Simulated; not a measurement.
# Al2Cu (Khatyrkite): field gradients as cell or settings change, part 2 of 3

More tests of how the quadrupolar parameters of Al2Cu (Khatyrkite) respond to changes of cell, atoms or settings. The cell is a COD entry. Its positions were relaxed in an earlier run. Planned: ions relaxed at fixed cell; a check of ecutwfc; functional r2SCAN at the relaxed positions; a check of method with width.

DFT, PBE, plane-wave PAW, default files, scalar-relativistic, frozen cores, as far as a step names no other. Earlier steps stand in the parts before.

**3. A check on settings: basis.ecutwfc = 250 eV**

input.yaml reads:

```yaml
crystal:
  lattice:
    - [-3.0335, 3.0335, 2.4385]
    - [3.0335, -3.0335, 2.4385]
    - [3.0335, 3.0335, -2.4385]
  atoms:
    - { symbol: Al, position: [0.6581, 0.1581, 0.8162] }
    - { symbol: Al, position: [0.1581, 0.3419, 0.5] }
    - { symbol: Al, position: [0.3419, 0.8419, 0.1838] }
    - { symbol: Al, position: [0.8419, 0.6581, 0.5] }
    - { symbol: Cu, position: [0.25, 0.25, 0.0] }
    - { symbol: Cu, position: [0.75, 0.75, 0.0] }
kpoints:
  mp_grid: { grid: [12, 12, 12] }
scf:
  occupations: { method: fermi_dirac, width: 0.05 }
hamiltonian:
  xc: pbe
  pseudopotentials: { kind: paw, frozen_core: stored }
output:
  forces: true
  stress: true
  populations: true
  efg: { quadrupole_moments_barn: { Al: 0.1466, Cu: -0.22 } }
basis:
  ecutwfc: "250 eV"
```

Launch:

```console
dft run input.yaml --threads 1 --pin off --max-ram 3072MiB --backend cpu --events-out ev --progress --plain --runs-dir out
```

The program printed:

```text
Warning: basis.ecutwfc = 250 eV is below the records' recommended 420 eV, and the density's cutoff is lower with it unless basis.ecutrho_ratio is high enough to keep the records' density cutoff: compare with a run at a higher cutoff
Warning: RAYON_NUM_THREADS=1 ignored (pool sized by the plan → 1); use --threads N
Engine: dft, x86_64-unknown-linux-gnu
Pseudopotentials: kind: paw
Pseudopotential: Al, paw, valence charge 3, recommended cutoff 420 eV (normal), Al.paw
Pseudopotential: Cu, paw, valence charge 19, recommended cutoff 420 eV (normal), Cu.paw
Functional definition: PBE
  parameter kappa = 0.804
  parameter beta = 0.06672455060314922
  exchange = pbe_x(kappa = kappa, mu = beta*pi^2/3)
  correlation = pbe_c(beta = beta)
Crystal: 6 atoms, lattice volume = 89.758 Å³
Basis set: ecut = 250 eV, 807 PW (Γ), exchange–correlation on 54×54×54 points (8 copies of the dense FFT grid, shifted against one another)
Bands: 31, of which v1, the nominal top of the filled ones, is band 25 counted from 1 (24 counted from 0)
Symmetry: 16 space group operations
Space group: I4/mcm (ITA 140), of the structure as read, at distance tolerance 4.5e-5 Å
k-points: 163 of 1728
Non-local potential: Al, projectors of the file, l = 0: 2, l = 1: 2, l = 2: 1
Non-local potential: Cu, projectors of the file, l = 0: 3, l = 1: 2, l = 2: 3, l = 3: 1
PAW form: soft (Blöchl's): semilocal exchange-correlation on the pseudo side does not see the compensation charge
PAW one-centre angular grid: Al, 110 points (default); XC on 64 Gauss nodes
PAW one-centre angular grid: Cu, 590 points (default); XC on 64 Gauss nodes
Initial density: superposition of atomic densities (neutral atoms: chi_scale 0, normalization atom), corrected by the library's trained network
Initial wavefunctions: pseudopotential atomic-orbital guess
Functional: x = pbe(κ = 0.804, μ = 0.2195149727645171), c = pbe(β = 0.06672455060314922)
SCF iter   1: F=—  HF=-15396.307810 eV  |F-HF|=—  |Δ(HF+E_count)|=         —  Δρ=2.16e-2  dr2=1.35e-1  ethr=1.77e-3  ⟨swp⟩=7.9  Hψ=24887  notcnv=0  defer=16
preconditioner: auto → Kerker (q_TF=auto, 2.475 Å⁻¹)  [metal: Δε(μ)=0.034 eV  Ē_g=7.073 eV  σ=0.050 eV  W_gap=0.17  n_scr=16 (ndim 8)  ℏωp=22.9 eV  f_vac=0.000  D(μ)=2.01/eV (n_scr^D=12)]
SCF iter   2: F=—  HF=-15395.905118 eV  |F-HF|=—  |Δ(HF+E_count)|=   4.03e-1  Δρ=2.69e-2  dr2=4.98e-1  ethr=2.71e-4  ⟨swp⟩=2.0  Hψ=11281  notcnv=0  defer=131
SCF iter   3: F=—  HF=-15395.833782 eV  |F-HF|=—  |Δ(HF+E_count)|=   7.13e-2  Δρ=1.12e-2  dr2=1.09e-1  ethr=2.71e-4  ⟨swp⟩=2.0  Hψ=6062  notcnv=0  defer=131
SCF iter   4: F=—  HF=-15395.794130 eV  |F-HF|=—  |Δ(HF+E_count)|=   3.97e-2  Δρ=1.16e-3  dr2=4.74e-4  ethr=2.18e-4  ⟨swp⟩=2.0  Hψ=7560  notcnv=0  defer=132
SCF iter   5: F=—  HF=-15395.795346 eV  |F-HF|=—  |Δ(HF+E_count)|=   1.22e-3  Δρ=2.05e-4  dr2=5.40e-5  ethr=9.48e-7  ⟨swp⟩=2.0  Hψ=10154  notcnv=0  defer=130
SCF iter   6: F=—  HF=-15395.795450 eV  |F-HF|=—  |Δ(HF+E_count)|=   1.04e-4  Δρ=2.72e-5  dr2=1.10e-6  ethr=1.08e-7  ⟨swp⟩=2.2  Hψ=6727  notcnv=0  defer=130
SCF iter   7: F=-15395.795449 eV  HF=-15395.795449 eV  |F-HF|=3.57e-9  |Δ(HF+E_count)|=   2.05e-7  Δρ=3.83e-6  dr2=1.23e-8  ethr=2.00e-10  ⟨swp⟩=5.4  Hψ=20599  notcnv=0
SCF 1 converged in 7 iterations: F = -15395.795449 eV  dr2 = 1.23e-8
SCF converged after 7 iterations
Free energy (F): -15395.795449 eV
Harris-Foulkes:  -15395.795449 eV  (|F-HF|=3.57e-9)
Internal energy: -15395.779302 eV  (E = F + TS)
E sigma→0 (E₀):  -15395.787376 eV
Entropy (-TS):   -0.016147 eV (-2.691 meV/atom)
Fermi energy:    10.244025 eV
--- Per-component energies (eV) ---
  E_band       = -949.018850
  E_kinetic    = 697.342891
  E_local      = -12520.043596  (includes V_loc(G=0)·N_el)
  E_nonlocal   = 896.737174
  E_hartree    = 5694.862485
  E_xc         = -337.835675
  E_vxc        = -346.807628  (∫ρ·V_xc dr)
  E_paw        = -5265.851523  (= ΣΔE_a)
  E_vpaw       = -1065.943371  (= ΣTr[D̂ρ^β])
  E_aug_tail   = -0.033989  (compensation charges beyond the density's cutoff)
  E_ewald      = -4560.957069
  E_smearing   = -0.016147  (= −TS)
  E_closure    = -0.000000  (closes the sum)
  Σ components = -15395.795449   (vs F -15395.795449, Δ=0.00e0)
--- Forces (eV/Å), atoms counted from 1 ---
  atom   1  Al    -0.04302238    -0.04302238     0.00000000
  atom   2  Al     0.04302238    -0.04302238     0.00000000
  atom   3  Al     0.04302238     0.04302238     0.00000000
  atom   4  Al    -0.04302238     0.04302238     0.00000000
  atom   5  Cu     0.00000000     0.00000000     0.00000000
  atom   6  Cu     0.00000000    -0.00000000     0.00000000
  max |Σ_I F_I| component: 1.99e-17 eV/Å
--- Stress (GPa, compression-positive) ---
        1.050293       0.000000       0.000000
        0.000000       1.050293      -0.000000
        0.000000       0.000000       0.888885
  P = ⅓ Tr σ = 0.9965 GPa (9.965 kbar)
--- PAW observables at the nuclei: V_zz in 10²¹ V/m², potentials from the cell's mean, atoms counted from 1 ---
  atom   1  Al V_zz =    -0.673029   η = 0.6547   by run symmetry: allowed   C_q = -2.3857 MHz
            electrostatic potential = -1231.250827 V   contact ρ = none
  atom   2  Al V_zz =    -0.673029   η = 0.6547   by run symmetry: allowed   C_q = -2.3857 MHz
            electrostatic potential = -1231.250827 V   contact ρ = none
  atom   3  Al V_zz =    -0.673029   η = 0.6547   by run symmetry: allowed   C_q = -2.3857 MHz
            electrostatic potential = -1231.250827 V   contact ρ = none
  atom   4  Al V_zz =    -0.673029   η = 0.6547   by run symmetry: allowed   C_q = -2.3857 MHz
            electrostatic potential = -1231.250827 V   contact ρ = none
  atom   5  Cu V_zz =    -2.103148   η = 0.0000   by run symmetry: allowed   C_q = +11.1879 MHz
            electrostatic potential = -3751.081774 V   contact ρ = none
  atom   6  Cu V_zz =    -2.103148   η = 0.0000   by run symmetry: allowed   C_q = +11.1879 MHz
            electrostatic potential = -3751.081774 V   contact ρ = none
--- Band table (eV; the first three rows and the last of 163) ---
  k-point 0: bands = ["-104.0727", "-104.0275", "-61.4190", "-61.4190", "-61.3930", "-61.3680", "-61.3680", "-61.2976", "-0.4353", "4.8181", "5.0307", "5.0307", "5.0637", "5.8815", "6.0522", "6.3581", "6.6435", "6.7788", "6.7788", "7.3993", "7.3993", "8.3038", "9.0620", "9.1409", "9.1409", "9.3323", "9.8008", "10.2674", "11.6128", "11.6128", "11.9703"]
  k-point 1: bands = ["-104.0633", "-104.0345", "-61.4138", "-61.4127", "-61.3925", "-61.3850", "-61.3670", "-61.2904", "-0.3779", "4.7581", "5.0180", "5.0462", "5.0477", "5.8690", "6.0615", "6.2937", "6.5914", "6.7998", "6.8012", "6.8244", "7.4772", "8.6599", "8.8886", "8.9064", "9.1832", "9.5351", "9.9306", "10.6131", "11.7943", "11.8451", "12.0953"]
  k-point 2: bands = ["-104.0483", "-104.0325", "-61.4125", "-61.3912", "-61.3911", "-61.3788", "-61.3718", "-61.2825", "-0.2065", "4.4609", "4.9761", "5.0508", "5.1062", "5.8019", "6.0742", "6.2046", "6.2286", "6.5168", "6.8003", "6.8458", "7.6924", "8.4705", "8.5609", "8.8363", "9.2812", "9.4712", "10.9252", "11.3129", "12.2648", "12.4280", "12.4698"]
  k-point 162: bands = ["-104.0611", "-104.0499", "-61.4089", "-61.3954", "-61.3954", "-61.3951", "-61.3951", "-61.2899", "3.2786", "3.4865", "3.5007", "3.5007", "4.9554", "5.3271", "5.3271", "5.6887", "5.7243", "5.9622", "5.9793", "6.2786", "6.7268", "6.8574", "6.8574", "8.1828", "12.8721", "13.2650", "13.2650", "13.5703", "14.2565", "14.9202", "14.9202"]
--- Löwdin populations: 6 sites ---
  site symbol       q [e]
     0     Al      3.2172
     1     Al      3.2172
     2     Al      3.2172
     3     Al      3.2172
     4     Cu     18.3975
     5     Cu     18.3975
  spilling = 0.006725 (of n_electrons = 50.000000)
```

Wall time 31 s (1 thread of Intel Xeon at 2.50GHz (Skylake/Cascade Lake), shared host); peak memory 0.46 GiB.

At the end: no gap over 0.1 eV on the mesh, largest force 0.061 eV/Å, pressure 1.0 GPa.

Against step 1 (V_zz in 10²¹ V/m²):

```csv
site,atoms,"V_zz, PBE, rigid cores","V_zz, ecutwfc 250 eV","η, PBE, rigid cores","η, ecutwfc 250 eV"
Al,"1, 2, 3, …",-0.72,-0.67,0.66,0.65
Cu,"5, 6",-2.73,-2.10,0.00,0.00
```

The sizes of the gradients above 0.15 moved by 23 % at Cu (-2.73 to -2.10). The free energy moved by +922.6 meV/atom. These settings are under the usual standard, and the error shows.

**4. Functional r2SCAN at the relaxed positions**

input.yaml: that of step 3 with these lines changed.

```diff
@@ -17,3 +17,3 @@
 hamiltonian:
-  xc: pbe
+  xc: r2scan
   pseudopotentials: { kind: paw, frozen_core: stored }
@@ -24,3 +24,5 @@
   efg: { quadrupole_moments_barn: { Al: 0.1466, Cu: -0.22 } }
-basis:
-  ecutwfc: "250 eV"
+  write_density: true
+  write_potential: true
+  elf: true
+  volumetric_format: npy
```

Launch:

```console
dft run input.yaml --threads 1 --pin off --max-ram 3072MiB --backend cpu --events-out ev --progress --plain --runs-dir out
```

The program printed:

```text
Warning: RAYON_NUM_THREADS=1 ignored (pool sized by the plan → 1); use --threads N
[... 2 set-up lines as earlier in the session ...]
Pseudopotential: Al, paw, valence charge 3, recommended cutoff 500 eV (meta_gga), Al.paw
Pseudopotential: Cu, paw, valence charge 19, recommended cutoff 500 eV (meta_gga), Cu.paw
Functional definition: r2SCAN
  parameter k0 = 0.174
  parameter k1 = 0.065
  parameter a1 = 4.9479
  exchange = r2scan_x(k0 = k0, k1 = k1, a1 = a1)
  correlation = r2scan_c
Crystal: 6 atoms, lattice volume = 89.758 Å³
Basis set: ecut = 500 eV, 2233 PW (Γ), exchange–correlation on 144×144×144 points (64 copies of the dense FFT grid, shifted against one another)
Bands: 31, of which v1, the nominal top of the filled ones, is band 25 counted from 1 (24 counted from 0)
[... 2 set-up lines as earlier in the session ...]
k-points: 163 of 1728
[... 3 set-up lines as earlier in the session ...]
PAW frozen core: Al, as the file was generated: the input asks for it (`frozen_core: stored`)
PAW frozen core: Cu, as the file was generated: the input asks for it (`frozen_core: stored`)
PAW one-centre angular grid: Al, 302 points (default); XC on 160 Gauss nodes
PAW one-centre angular grid: Cu, 590 points (default); XC on 160 Gauss nodes
[... 2 set-up lines as earlier in the session ...]
Functional: x = r2scan, c = r2scan; τ floored in thin density (d = 2e-4 eV/Å³)
SCF iter   1: F=—  HF=-15425.080146 eV  |F-HF|=—  |Δ(HF+E_count)|=         —  Δρ=3.03e-2  dr2=6.19e-1  dr2_τ=1.70e-2  ethr=1.77e-3  ⟨swp⟩=7.9  Hψ=25366  notcnv=0  defer=16
preconditioner: auto → Kerker (q_TF=auto, 2.475 Å⁻¹)  [metal: Δε(μ)=0.005 eV  Ē_g=7.718 eV  σ=0.050 eV  W_gap=0.03  n_scr=16 (ndim 8)  ℏωp=22.9 eV  f_vac=0.000  D(μ)=2.08/eV (n_scr^D=12)]
SCF iter   2: F=—  HF=-15425.115057 eV  |F-HF|=—  |Δ(HF+E_count)|=   3.49e-2  Δρ=2.45e-2  dr2=2.81e-1  dr2_τ=3.21e-3  ethr=1.24e-3  ⟨swp⟩=2.0  Hψ=9511  notcnv=0  defer=135
SCF iter   3: F=—  HF=-15425.031740 eV  |F-HF|=—  |Δ(HF+E_count)|=   8.33e-2  Δρ=5.74e-3  dr2=4.06e-2  dr2_τ=7.26e-5  ethr=5.62e-4  ⟨swp⟩=2.0  Hψ=8136  notcnv=0  defer=135
SCF iter   4: F=—  HF=-15425.022804 eV  |F-HF|=—  |Δ(HF+E_count)|=   8.94e-3  Δρ=1.80e-3  dr2=1.95e-3  dr2_τ=1.55e-5  ethr=8.13e-5  ⟨swp⟩=2.0  Hψ=7122  notcnv=0  defer=137
SCF iter   5: F=—  HF=-15425.023288 eV  |F-HF|=—  |Δ(HF+E_count)|=   4.85e-4  Δρ=6.20e-4  dr2=7.05e-4  dr2_τ=1.90e-6  ethr=3.89e-6  ⟨swp⟩=2.0  Hψ=6948  notcnv=0  defer=137
SCF iter   6: F=—  HF=-15425.023152 eV  |F-HF|=—  |Δ(HF+E_count)|=   1.36e-4  Δρ=3.48e-4  dr2=1.13e-4  dr2_τ=2.37e-7  ethr=1.41e-6  ⟨swp⟩=2.3  Hψ=7344  notcnv=0  defer=137
SCF iter   7: F=—  HF=-15425.023151 eV  |F-HF|=—  |Δ(HF+E_count)|=   1.04e-6  Δρ=6.20e-5  dr2=2.51e-6  dr2_τ=1.12e-8  ethr=2.26e-7  ⟨swp⟩=2.2  Hψ=6760  notcnv=0  defer=137
SCF iter   8: F=—  HF=-15425.023142 eV  |F-HF|=—  |Δ(HF+E_count)|=   8.91e-6  Δρ=8.78e-6  dr2=7.55e-8  dr2_τ=3.12e-10  ethr=2.00e-10  ⟨swp⟩=9.5  Hψ=34651  notcnv=0
SCF iter   9: F=-15425.023142 eV  HF=-15425.023142 eV  |F-HF|=2.80e-10  |Δ(HF+E_count)|=   8.96e-9  Δρ=8.65e-7  dr2=9.08e-10  dr2_τ=6.85e-12  ethr=1.51e-10  ⟨swp⟩=5.1  Hψ=26689  notcnv=0
SCF 1 converged in 9 iterations: F = -15425.023142 eV  dr2 = 9.08e-10
SCF converged after 9 iterations
Free energy (F): -15425.023142 eV
Harris-Foulkes:  -15425.023142 eV  (|F-HF|=2.80e-10)
Internal energy: -15425.006603 eV  (E = F + TS)
E sigma→0 (E₀):  -15425.014873 eV
Entropy (-TS):   -0.016540 eV (-2.757 meV/atom)
Fermi energy:    10.233143 eV
--- Per-component energies (eV) ---
  E_band       = -986.547961
  E_kinetic    = 690.170893
  E_local      = -12470.072312  (includes V_loc(G=0)·N_el)
  E_nonlocal   = 815.995344
  E_hartree    = 5653.951349
  E_xc         = -315.846118
  E_vxc        = -377.742827  (∫ρ·V_xc dr)
  E_paw        = -5238.248990  (= ΣΔE_a)
  E_vpaw       = -976.901759  (= ΣTr[D̂ρ^β])
  E_aug_tail   = 0.000301  (compensation charges beyond the density's cutoff)
  E_vtau       = 24.097430  (kinetic-family band-sum trace: ∫τ·v_τ [+ j·A + Jᵃ·Aᵃ] dr)
  E_ewald      = -4560.957069
  E_smearing   = -0.016540  (= −TS)
  E_closure    = 0.000000  (closes the sum)
  Σ components = -15425.023142   (vs F -15425.023142, Δ=0.00e0)
--- Forces (eV/Å), atoms counted from 1 ---
  atom   1  Al     0.06958511     0.06958511     0.00000000
  atom   2  Al    -0.06958511     0.06958511     0.00000000
  atom   3  Al    -0.06958511    -0.06958511     0.00000000
  atom   4  Al     0.06958511    -0.06958511     0.00000000
  atom   5  Cu     0.00000000     0.00000000     0.00000000
  atom   6  Cu     0.00000000     0.00000000     0.00000000
  max |Σ_I F_I| component: 1.21e-17 eV/Å
--- Stress (GPa, compression-positive) ---
       -3.853806      -0.000000       0.000000
       -0.000000      -3.853806       0.000000
       -0.000000      -0.000000      -4.890291
  P = ⅓ Tr σ = -4.1993 GPa (-41.993 kbar)
--- PAW observables at the nuclei: V_zz in 10²¹ V/m², potentials from the cell's mean, atoms counted from 1 ---
  atom   1  Al V_zz =    -0.745888   η = 0.5706   by run symmetry: allowed   C_q = -2.6440 MHz
            electrostatic potential = -1230.682302 V   contact ρ = none
  atom   2  Al V_zz =    -0.745888   η = 0.5706   by run symmetry: allowed   C_q = -2.6440 MHz
            electrostatic potential = -1230.682302 V   contact ρ = none
  atom   3  Al V_zz =    -0.745888   η = 0.5706   by run symmetry: allowed   C_q = -2.6440 MHz
            electrostatic potential = -1230.682302 V   contact ρ = none
  atom   4  Al V_zz =    -0.745888   η = 0.5706   by run symmetry: allowed   C_q = -2.6440 MHz
            electrostatic potential = -1230.682302 V   contact ρ = none
  atom   5  Cu V_zz =    -2.771191   η = 0.0000   by run symmetry: allowed   C_q = +14.7416 MHz
            electrostatic potential = -3756.511754 V   contact ρ = none
  atom   6  Cu V_zz =    -2.771191   η = 0.0000   by run symmetry: allowed   C_q = +14.7416 MHz
            electrostatic potential = -3756.511754 V   contact ρ = none
--- Band table (eV; the first three rows and the last of 163) ---
  k-point 0: bands = ["-107.3346", "-107.3257", "-63.1618", "-63.1618", "-63.1527", "-63.1527", "-63.1500", "-63.0518", "-1.1361", "4.7562", "4.9850", "4.9850", "5.0371", "5.9393", "6.0574", "6.4133", "6.7092", "6.9687", "6.9687", "7.0949", "7.0949", "8.1322", "8.7758", "8.9315", "8.9315", "9.3280", "10.0973", "10.2057", "11.8717", "11.8717", "12.0028"]
  k-point 1: bands = ["-107.3346", "-107.3257", "-63.1618", "-63.1618", "-63.1527", "-63.1527", "-63.1500", "-63.0518", "-1.0758", "4.6594", "4.9697", "5.0036", "5.0080", "5.9014", "6.0676", "6.3883", "6.5918", "6.6444", "6.9682", "6.9688", "7.1828", "8.5214", "8.6385", "8.6741", "9.0088", "9.4738", "10.2375", "10.5620", "12.0484", "12.0870", "12.1259"]
  k-point 2: bands = ["-107.3346", "-107.3257", "-63.1619", "-63.1618", "-63.1527", "-63.1527", "-63.1500", "-63.0518", "-0.8956", "4.1970", "4.9304", "5.0096", "5.0574", "5.8154", "6.0971", "6.0980", "6.2716", "6.5484", "6.9667", "6.9688", "7.4146", "8.2336", "8.3187", "8.7499", "9.1780", "9.5441", "11.0483", "11.2990", "12.4981", "12.5087", "12.6143"]
  k-point 162: bands = ["-107.3346", "-107.3257", "-63.1619", "-63.1619", "-63.1527", "-63.1527", "-63.1500", "-63.0518", "2.8661", "2.9471", "3.0725", "3.0725", "4.6217", "5.3084", "5.3084", "5.4877", "5.7407", "6.0456", "6.0460", "6.3725", "6.8066", "6.9612", "6.9612", "8.3589", "12.9427", "13.3093", "13.3093", "13.7476", "14.7377", "15.2391", "15.2391"]
--- Löwdin populations: 6 sites ---
  site symbol       q [e]
     0     Al      3.2276
     1     Al      3.2276
     2     Al      3.2276
     3     Al      3.2276
     4     Cu     18.3600
     5     Cu     18.3600
  spilling = 0.007388 (of n_electrons = 50.000000)
```

Wall time 2.5 min (1 thread of Intel Xeon at 2.50GHz (Skylake/Cascade Lake), shared host); peak memory 0.86 GiB.

State: no gap over 0.1 eV on the mesh, largest force 0.098 eV/Å, pressure -4.2 GPa.

Against step 2 (V_zz in 10²¹ V/m²):

```csv
site,atoms,"V_zz, PBE, rigid cores","V_zz, r2SCAN, rigid cores","η, PBE, rigid cores","η, r2SCAN, rigid cores"
Al,"1, 2, 3, …",-0.73,-0.75,0.63,0.57
Cu,"5, 6",-2.70,-2.77,0.00,0.00
```

The sizes of the gradients above 0.15 moved by 2.5 % at Cu (-2.70 to -2.77). The cutoff follows the datasets, from 420 to 500 eV. With rigid cores the core electrons don't respond to the crystal's field.

[end of part 2 of 3]
